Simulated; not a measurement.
# RhPb: properties at the relaxed cell, part 3 of 3

Aim: for RhPb, see whether it has a gap, which orbitals make up the states near it and how charge is shared, compare with the cell as listed and measure the bulk modulus from energies at several volumes.

DFT r2SCAN, scalar-relativistic, plane waves, PAW. Earlier steps stand in the parts before.

### 8 Point at V/V0 = 0.91

File input.yaml:

```yaml
crystal:
  lattice:
    - [5.5283016147, 0.0, 0.0]
    - [-2.7641508073, 4.7876496381, 0.0]
    - [0.0, 0.0, 4.3212525649]
  atoms:
    - { symbol: Rh, position: [0.5, 0.0, 0.0] }
    - { symbol: Rh, position: [0.5, 0.5, 0.0] }
    - { symbol: Rh, position: [0.0, 0.5, 0.0] }
    - { symbol: Pb, position: [0.3333333333, 0.6666666667, 0.5] }
    - { symbol: Pb, position: [0.6666666667, 0.3333333333, 0.5] }
    - { symbol: Pb, position: [0.0, 0.0, 0.0] }
basis:
  ecutwfc: 500
kpoints:
  mp_grid: { grid: [6, 6, 8] }
hamiltonian:
  xc: r2scan
scf:
  occupations: { method: gaussian, width: 0.1 }
output:
  forces: true
  stress: true
  eigenvalues: true
relax:
  adjacent_minimum: "off"
  f_tol: 0.01
  max_steps: 30
  cell: { stress_tol: 0.1, fix: [volume] }
```

On the command line:

```console
dft run input.yaml --threads 2 --pin off --max-ram 5120MiB --backend cpu --events-out ev --progress --plain --runs-dir out
```

The program printed:

```text
Warning: RAYON_NUM_THREADS=2 ignored (pool sized by the plan → 2); use --threads N
Engine: dft, aarch64-unknown-linux-gnu
Pseudopotentials: kind: paw
Pseudopotential: Rh, paw, valence charge 17, recommended cutoff 500 eV (meta_gga), Rh.paw
Pseudopotential: Pb, paw, valence charge 14, recommended cutoff 500 eV (meta_gga), Pb.paw
Functional definition: r2SCAN
  parameter k0 = 0.174
  parameter k1 = 0.065
  parameter a1 = 4.9479
  exchange = r2scan_x(k0 = k0, k1 = k1, a1 = a1)
  correlation = r2scan_c
Crystal: 6 atoms, lattice volume = 114.373 Å³
Basis set: ecut = 500 eV, 2889 PW (Γ), exchange–correlation on 180×180×128 points (64 copies of the dense FFT grid, shifted against one another)
Bands: 56, of which v1, the nominal top of the filled ones, is band 47 counted from 1 (46 counted from 0)
Symmetry: 24 space group operations
Space group: P6/mmm (ITA 191), of the structure as read, at distance tolerance 4.9e-5 Å
k-points: 35 of 288
Non-local potential: Rh, projectors of the file, l = 0: 3, l = 1: 2, l = 2: 2, l = 3: 1
Non-local potential: Pb, projectors of the file, l = 0: 2, l = 1: 2, l = 2: 2, l = 3: 2
PAW form: soft (Blöchl's): semilocal exchange-correlation on the pseudo side does not see the compensation charge
PAW frozen core: Rh, regenerated for the run's functional (the file was generated under x = pbe(κ = 0.804, μ = 0.2195149727645171), c = pbe(β = 0.06672455060314922))
PAW frozen core: Pb, regenerated for the run's functional (the file was generated under x = pbe(κ = 0.804, μ = 0.2195149727645171), c = pbe(β = 0.06672455060314922))
PAW one-centre angular grid: Rh, 590 points (default); XC on 160 Gauss nodes
PAW one-centre angular grid: Pb, 590 points (default); XC on 160 Gauss nodes
Initial density: superposition of atomic densities (neutral atoms: chi_scale 0, normalization atom), corrected by the library's trained network
Initial wavefunctions: pseudopotential atomic-orbital guess
Functional: x = r2scan, c = r2scan; τ floored in thin density (d = 2e-4 eV/Å³)
SCF iter   1: F=—  HF=-55008.758298 eV  |F-HF|=—  |Δ(HF+E_count)|=         —  Δρ=1.00e-2  dr2=1.04e-1  dr2_τ=7.51e-2  ethr=1.77e-3  ⟨swp⟩=8.5  Hψ=8826  notcnv=0  defer=18
preconditioner: auto → LDOS  [metal: Δε(μ)=0.058 eV  Ē_g=13.938 eV  σ=0.100 eV  W_gap=0.31  n_scr=32 (ndim 8)  ℏωp=28.8 eV  f_vac=0.024  D(μ)=1.41/eV (n_scr^D=8)  β→1.0]
SCF iter   2: F=—  HF=-55008.816316 eV  |F-HF|=—  |Δ(HF+E_count)|=   5.80e-2  Δρ=6.38e-3  dr2=7.46e-2  dr2_τ=3.77e-3  ethr=1.12e-4  ⟨swp⟩=2.3  Hψ=3743  notcnv=0  defer=96
SCF iter   3: F=—  HF=-55008.800534 eV  |F-HF|=—  |Δ(HF+E_count)|=   1.58e-2  Δρ=1.74e-3  dr2=4.43e-3  dr2_τ=3.87e-4  ethr=8.02e-5  ⟨swp⟩=2.0  Hψ=3276  notcnv=0  defer=96
SCF iter   4: F=—  HF=-55008.799968 eV  |F-HF|=—  |Δ(HF+E_count)|=   5.66e-4  Δρ=3.89e-4  dr2=8.70e-5  dr2_τ=2.02e-5  ethr=4.76e-6  ⟨swp⟩=2.1  Hψ=2443  notcnv=0  defer=91
SCF iter   5: F=—  HF=-55008.800036 eV  |F-HF|=—  |Δ(HF+E_count)|=   6.80e-5  Δρ=1.23e-4  dr2=2.31e-5  dr2_τ=5.55e-7  ethr=9.36e-8  ⟨swp⟩=2.3  Hψ=3154  notcnv=0  defer=91
SCF iter   6: F=—  HF=-55008.800043 eV  |F-HF|=—  |Δ(HF+E_count)|=   6.79e-6  Δρ=4.14e-5  dr2=2.56e-6  dr2_τ=1.09e-7  ethr=2.49e-8  ⟨swp⟩=2.0  Hψ=2998  notcnv=0  defer=91
SCF iter   7: F=—  HF=-55008.800043 eV  |F-HF|=—  |Δ(HF+E_count)|=   1.80e-7  Δρ=9.09e-6  dr2=1.87e-7  dr2_τ=3.97e-9  ethr=2.75e-9  ⟨swp⟩=2.0  Hψ=3016  notcnv=0  defer=91
SCF iter   8: F=-55008.800043 eV  HF=-55008.800043 eV  |F-HF|=3.71e-9  |Δ(HF+E_count)|=   3.56e-8  Δρ=2.58e-6  dr2=8.23e-9  dr2_τ=3.32e-10  ethr=1.08e-10  ⟨swp⟩=12.4  Hψ=9981  notcnv=0
SCF 1 converged in 8 iterations: F = -55008.800043 eV  dr2 = 8.23e-9
relax step   1: F+E_penalty+E_count = -55008.80004309 eV  Δ(F+E_penalty+E_count) = +0.000e0 eV  max|allowed force component| = 5.551e-17 eV/Å  Δτ_max = 0.0000 Å  P = +15.042 GPa  Ω = 114.373 Å³  fix = [volume]  reactions: volume +15.042 GPa  (8 SCF iters, dr2 threshold 1.00e-7 eV, accepted)
Initial density: handed on by an earlier stage of this run
Initial wavefunctions: pseudopotential atomic-orbital guess (no wavefunctions were taken with the density)
iter 1 solved again at ethr=8.53e-9 eV; its pass at ethr=3.10e-3 eV (dr2=7.93e-6 eV) is discarded
SCF iter   1: F=—  HF=-55008.800044 eV  |F-HF|=—  |Δ(HF+E_count)|=         —  Δρ=2.58e-6  dr2=8.26e-9  dr2_τ=3.20e-10  ethr=8.53e-9  ⟨swp⟩=5.3  Hψ=15953  notcnv=0
preconditioner: auto → LDOS  [metal: Δε(μ)=0.030 eV  Ē_g=13.856 eV  σ=0.100 eV  W_gap=0.17  n_scr=32 (ndim 8)  ℏωp=28.8 eV  f_vac=0.031  D(μ)=1.88/eV (n_scr^D=8)  β→1.0]
SCF iter   2: F=—  HF=-55008.800043 eV  |F-HF|=—  |Δ(HF+E_count)|=   7.54e-7  Δρ=1.13e-6  dr2=2.65e-9  dr2_τ=3.56e-11  ethr=8.88e-12  ⟨swp⟩=3.3  Hψ=4652  notcnv=0
SCF iter   3: F=—  HF=-55008.800043 eV  |F-HF|=—  |Δ(HF+E_count)|=  1.38e-10  Δρ=6.63e-7  dr2=5.87e-10  dr2_τ=2.37e-11  ethr=2.85e-12  ⟨swp⟩=2.1  Hψ=3164  notcnv=0
SCF iter   4: F=-55008.800043 eV  HF=-55008.800043 eV  |F-HF|=4.37e-11  |Δ(HF+E_count)|=  1.09e-10  Δρ=1.82e-7  dr2=5.58e-11  dr2_τ=2.88e-12  ethr=1.00e-12  ⟨swp⟩=9.0  Hψ=9038  notcnv=0
SCF 2 converged in 4 iterations: F = -55008.800043 eV  dr2 = 5.58e-11
relax step   2: F+E_penalty+E_count = -55008.80004309 eV  Δ(F+E_penalty+E_count) = -2.008e-9 eV  max|allowed force component| = 3.547e-17 eV/Å  Δτ_max = 0.0000 Å  P = +15.042 GPa  Ω = 114.373 Å³  fix = [volume]  reactions: volume +15.042 GPa  stress off target by 1.55e-2 GPa on what of the cell is left free  SCF on the basis re-selected at this cell (its energy is not comparable with the rows above)  (4 SCF iters)
basis re-selected at this cell: Δ(F+E_penalty+E_count) = -2.008e-9 eV, ΔP = -0.000 GPa vs the last step (what re-selecting the basis moved, of the pressure what is left beyond the Pulay correction that the steps carried, after the strain that the cell walked since its last selection, with what the two solves' SCF thresholds leave and, on support functions, any second-order correction that the steps lacked; it is no measure of the basis error at this ecutwfc). This SCF's stress stands 1.55e-2 GPa from its target on what of the cell is left free (relax.cell.stress_tol is 1.00e-1 GPa) and its largest allowed force component is 3.55e-17 eV/Å (relax.f_tol is 1.00e-2 eV/Å): within both
SCF converged after 4 iterations
Free energy (F): -55008.800043 eV
Harris-Foulkes:  -55008.800043 eV  (|F-HF|=4.37e-11)
Internal energy: -55008.790663 eV  (E = F + TS)
E sigma→0 (E₀):  -55008.795353 eV
Entropy (-TS):   -0.009380 eV (-1.563 meV/atom)
Fermi energy:    17.043183 eV
--- Per-component energies (eV) ---
  E_band       = -438.655695
  E_kinetic    = 2619.489516
  E_local      = -9483.709215  (includes V_loc(G=0)·N_el)
  E_nonlocal   = 2131.496017
  E_hartree    = 3737.181630
  E_xc         = -1277.046917
  E_vxc        = -1382.345346  (∫ρ·V_xc dr)
  E_paw        = -42138.598026  (= ΣΔE_a)
  E_vpaw       = -1894.034444  (= ΣTr[D̂ρ^β])
  E_aug_tail   = 0.001950  (compensation charges beyond the density's cutoff)
  E_vtau       = 96.081950  (kinetic-family band-sum trace: ∫τ·v_τ [+ j·A + Jᵃ·Aᵃ] dr)
  E_ewald      = -10599.392247
  E_core_change = 1.786629  (= ΣΔE_core)
  E_smearing   = -0.009380  (= −TS)
  E_closure    = 0.000000  (closes the sum)
  Σ components = -55008.800043   (vs F -55008.800043, Δ=0.00e0)
--- Forces (eV/Å), atoms counted from 1 ---
  atom   1  Rh    -0.00000000     0.00000000     0.00000000
  atom   2  Rh    -0.00000000    -0.00000000     0.00000000
  atom   3  Rh    -0.00000000    -0.00000000     0.00000000
  atom   4  Pb     0.00000000     0.00000000    -0.00000000
  atom   5  Pb    -0.00000000    -0.00000000     0.00000000
  atom   6  Pb    -0.00000000    -0.00000000     0.00000000
  max |Σ_I F_I| component: 1.85e-17 eV/Å
--- Stress (GPa, compression-positive) ---
       15.049956       0.000000       0.000000
        0.000000      15.049956       0.000000
        0.000000       0.000000      15.026739
  P = ⅓ Tr σ = 15.0422 GPa (150.422 kbar)
--- Band table (eV; the first three rows and the last of 35) ---
  k-point 0: bands = ["-63.3593", "-63.3139", "-63.3139", "-30.7945", "-30.5760", "-30.5701", "-30.5701", "-30.5260", "-30.5260", "-30.3343", "-30.3343", "-30.3332", "-0.9279", "-0.8434", "-0.8274", "-0.8274", "-0.8087", "-0.8087", "-0.7397", "-0.7397", "-0.7001", "-0.7001", "-0.6213", "-0.6213", "-0.6112", "-0.6112", "-0.5584", "4.4586", "7.5766", "9.7774", "11.5268", "12.1633", "12.1633", "12.2518", "13.4274", "13.4274", "14.1670", "14.1670", "14.8160", "14.8160", "15.0443", "15.8086", "15.9519", "15.9519", "16.0094", "16.0094", "17.2148", "17.8420", "19.4282", "19.4282", "20.4164", "21.4511", "22.0408", "22.0408", "23.2414", "25.0894"]
  k-point 1: bands = ["-63.3593", "-63.3139", "-63.3139", "-30.7939", "-30.5770", "-30.5702", "-30.5702", "-30.5259", "-30.5259", "-30.3344", "-30.3344", "-30.3332", "-0.9179", "-0.8341", "-0.8243", "-0.8243", "-0.8063", "-0.8063", "-0.7733", "-0.7733", "-0.6806", "-0.6806", "-0.6371", "-0.6371", "-0.5906", "-0.5906", "-0.5672", "4.6042", "7.5655", "9.4031", "12.0464", "12.1410", "12.3383", "12.3383", "13.4498", "13.4498", "13.8989", "13.8989", "14.5765", "15.0992", "15.0992", "15.7917", "15.9567", "15.9567", "15.9845", "15.9845", "17.2702", "17.8423", "19.0609", "19.0609", "19.7642", "21.9572", "21.9572", "22.2543", "22.2894", "24.5852"]
  k-point 2: bands = ["-63.3592", "-63.3139", "-63.3139", "-30.7926", "-30.5793", "-30.5704", "-30.5704", "-30.5257", "-30.5257", "-30.3345", "-30.3345", "-30.3332", "-0.8961", "-0.8358", "-0.8358", "-0.8094", "-0.8059", "-0.8059", "-0.8051", "-0.8051", "-0.6641", "-0.6641", "-0.6381", "-0.6381", "-0.5883", "-0.5725", "-0.5725", "5.0248", "7.4803", "8.8681", "11.4455", "12.7677", "12.7677", "13.3757", "13.5120", "13.5120", "13.5974", "13.5974", "13.9347", "15.5239", "15.5239", "15.7514", "15.9419", "15.9419", "15.9676", "15.9676", "17.1049", "17.8431", "18.0643", "18.0643", "18.8439", "20.5805", "21.6965", "21.6965", "23.9142", "23.9142"]
  k-point 34: bands = ["-63.3365", "-63.3365", "-63.3139", "-30.6180", "-30.6180", "-30.5541", "-30.5541", "-30.5254", "-30.4969", "-30.4120", "-30.4000", "-30.4000", "-0.9597", "-0.8750", "-0.8393", "-0.8393", "-0.8276", "-0.7612", "-0.7612", "-0.7478", "-0.7478", "-0.6341", "-0.6341", "-0.5942", "-0.5473", "-0.5473", "-0.4358", "7.2173", "7.2173", "7.8395", "11.5816", "11.7666", "11.7666", "12.9292", "12.9292", "13.5738", "13.6858", "13.6858", "14.3530", "14.3530", "14.9105", "15.3766", "15.6185", "15.6185", "15.6901", "15.6901", "16.2407", "16.3680", "18.3946", "20.6370", "20.6370", "21.9441", "21.9441", "22.0870", "24.7579", "26.7691"]
--- Relaxed structure (1 steps of the walk, 1 accepted, 1 SCFs on fresh bases) ---
  F+E_penalty+E_count = -55008.80004309 eV   max|allowed force component| = 3.547e-17 eV/Å   (the final SCF, on the basis selected at the relaxed cell)
  cell:  # Å, volume = 114.3731 Å³
    - [5.52830161469265, -2.886754002057215e-11, 0.0]
    - [-2.764150807321325, 4.7876496381208, 0.0]
    - [0.0, 0.0, 4.3212525649]
  atoms:
    - { symbol: Rh, position: [0.49999999999999994, -4.0389678347315804e-28, 0.0] }
    - { symbol: Rh, position: [0.5, 0.5000000000000001, 0.0] }
    - { symbol: Rh, position: [2.7755575615628914e-17, 0.5000000000000001, 0.0] }
    - { symbol: Pb, position: [0.3333333333333333, 0.6666666666666669, 0.5000000000000001] }
    - { symbol: Pb, position: [0.6666666666666667, 0.33333333333333337, 0.5000000000000001] }
    - { symbol: Pb, position: [0.0, 0.0, 0.0] }
```

Run time: 30 s. Hardware: 2 threads of Arm Neoverse V2, shared host; peak memory 0.8 GiB.

Step by step:

```
step  E - E(step 1) (eV/cell)  largest force component (eV/Å)  pressure (GPa)  volume (Å³)
   1                   0.0000                          0.0000           15.04       114.37
   2                   0.0000                          0.0000           15.04       114.37
```

Step 1 is the start. Step 2 repeats the geometry before it on a plane-wave basis chosen anew for that cell, so its energy need not be comparable with the rows above.

|  | before | after | change |
| --- | --- | --- | --- |
| a (Å) | 5.528 | 5.528 | 0.0 % |
| b (Å) | 5.528 | 5.528 | 0.0 % |
| c (Å) | 4.321 | 4.321 | 0.0 % |
| volume (Å³/atom) | 19.06 | 19.06 | 0.0 % |
| shortest distance (Å) | 2.686 | 2.686 | 0.0 % |
| space group (0.01 Å) | P6/mmm | P6/mmm | same |

Forces and stress were held to the start's 24 operations: a distortion of lower symmetry was not tested.

### 9 Volume × 1.10

Changes to input.yaml since step 8:

```diff
@@ -2,5 +2,5 @@
   lattice:
-    - [5.5283016147, 0.0, 0.0]
-    - [-2.7641508073, 4.7876496381, 0.0]
-    - [0.0, 0.0, 4.3212525649]
+    - [5.8890082173, 0.0, 0.0]
+    - [-2.9445041086, 5.1000307193, 0.0]
+    - [0.0, 0.0, 4.6032025091]
   atoms:
```

On the command line:

```console
dft run input.yaml --threads 2 --pin off --max-ram 5120MiB --backend cpu --events-out ev --progress --plain --runs-dir out
```

The program printed (excerpt; [...] marks lines left out):

```text
[...]
relax step   2: F+E_penalty+E_count = -55008.88259803 eV  Δ(F+E_penalty+E_count) = -9.895e-9 eV  max|allowed force component| = 1.927e-16 eV/Å  Δτ_max = 0.0000 Å  P = -9.181 GPa  Ω = 138.253 Å³  fix = [volume]  reactions: volume -9.181 GPa  stress off target by 2.31e-2 GPa on what of the [...]
SCF converged after 4 iterations
Free energy (F): -55008.882598 eV
[...]
E sigma→0 (E₀):  -55008.877151 eV
[...]
    - [5.889008217313216, -2.886736628722909e-11, 0.0]
    - [-2.9445041086316075, 5.100030719302989, 0.0]
    - [0.0, 0.0, 4.6032025091]
  atoms:
    - { symbol: Rh, position: [0.5, 4.0389678347315804e-28, 0.0] }
    - { symbol: Rh, position: [0.5, 0.49999999999999994, 0.0] }
    - { symbol: Rh, position: [0.0, 0.49999999999999994, 0.0] }
    - { symbol: Pb, position: [0.33333333333333337, 0.6666666666666667, 0.5] }
    - { symbol: Pb, position: [0.6666666666666669, 0.3333333333333333, 0.5] }
    - { symbol: Pb, position: [0.0, 0.0, 0.0] }
```

Wall time 30 s (2 threads of Arm Neoverse V2, shared host); peak memory 0.88 GiB.

### 10 The cell scaled to 0.88 of its volume

Changes to input.yaml since step 9:

```diff
@@ -2,5 +2,5 @@
   lattice:
-    - [5.8890082173, 0.0, 0.0]
-    - [-2.9445041086, 5.1000307193, 0.0]
-    - [0.0, 0.0, 4.6032025091]
+    - [5.4668709565, 0.0, 0.0]
+    - [-2.7334354782, 4.7344491276, 0.0]
+    - [0.0, 0.0, 4.273234673]
   atoms:
```

On the command line:

```console
dft run input.yaml --threads 2 --pin off --max-ram 5120MiB --backend cpu --events-out ev --progress --plain --runs-dir out
```

The program printed (excerpt; [...] marks lines left out):

```text
[...]
relax step   2: F+E_penalty+E_count = -55008.36372758 eV  Δ(F+E_penalty+E_count) = -2.459e-9 eV  max|allowed force component| = 3.392e-17 eV/Å  Δτ_max = 0.0000 Å  P = +22.264 GPa  Ω = 110.603 Å³  fix = [volume]  reactions: volume +22.264 GPa  stress off target by 6.23e-2 GPa on what of [...]
SCF converged after 4 iterations
Free energy (F): -55008.363728 eV
[...]
E sigma→0 (E₀):  -55008.359141 eV
[...]
    - [-2.7334354782422245, 4.7344491275846, 0.0]
    - [0.0, 0.0, 4.273234673]
  atoms:
    - { symbol: Rh, position: [0.5000000000000001, -4.0389678347315804e-28, 0.0] }
    - { symbol: Rh, position: [0.5, 0.5, 0.0] }
    - { symbol: Rh, position: [-2.7755575615628914e-17, 0.5000000000000001, 0.0] }
    - { symbol: Pb, position: [0.3333333333333333, 0.6666666666666667, 0.5] }
    - { symbol: Pb, position: [0.6666666666666667, 0.3333333333333333, 0.5] }
    - { symbol: Pb, position: [0.0, 0.0, 0.0] }
```

Wall time 27 s (2 threads of Arm Neoverse V2, shared host); peak memory 0.72 GiB.

### 11 Equation of state

| volume (Å³/atom) | energy above the lowest point (meV/atom) | pressure (GPa) | gap on the mesh (eV) |
| --- | --- | --- | --- |
| 18.434 | 152.9 | 22.26 | 0.00 |
| 19.062 | 80.2 | 15.04 | 0.00 |
| 19.691 | 33.3 | 9.06 | 0.00 |
| 20.319 | 7.8 | 4.11 | 0.00 |
| 20.947 | 0.0 | 0.00 | 0.00 |
| 21.576 | 6.9 | -3.40 | 0.00 |
| 22.204 | 25.9 | -6.20 | 0.00 |
| 23.042 | 66.5 | -9.18 | 0.00 |

### 12 Summary of results

What follows sums up all 3 parts.

| quantity | value |
| --- | --- |
| gap | none (metal) |
| states at the Fermi level | 2.01 per eV per cell |
| Bader charges | Rh -0.42, Pb +0.39 to +0.48 e |
| listed cell | 2.3 meV/atom above the relaxed cell, 2.1 GPa, gap none (metal) |
| equilibrium volume of the fit | 20.95 Å³/atom |
| bulk modulus | 124 GPa |
| its pressure derivative | 5.3 |

What this shows: There is no gap at this level. Of the projected weight within 0.25 eV of the Fermi level, the largest part is Rh 4d (48 %) and Pb 6p (45 %). Bader charges reach 0.5 e, so charge transfer in this metal is moderate. The listed cell costs 2.3 meV/atom and carries a pressure of 2.1 GPa at this level. The fit puts the minimum at 20.95 Å³/atom with B = 124 GPa and B' = 5.3. These runs have no spin-orbit coupling; with Pb it would split and shift bands.
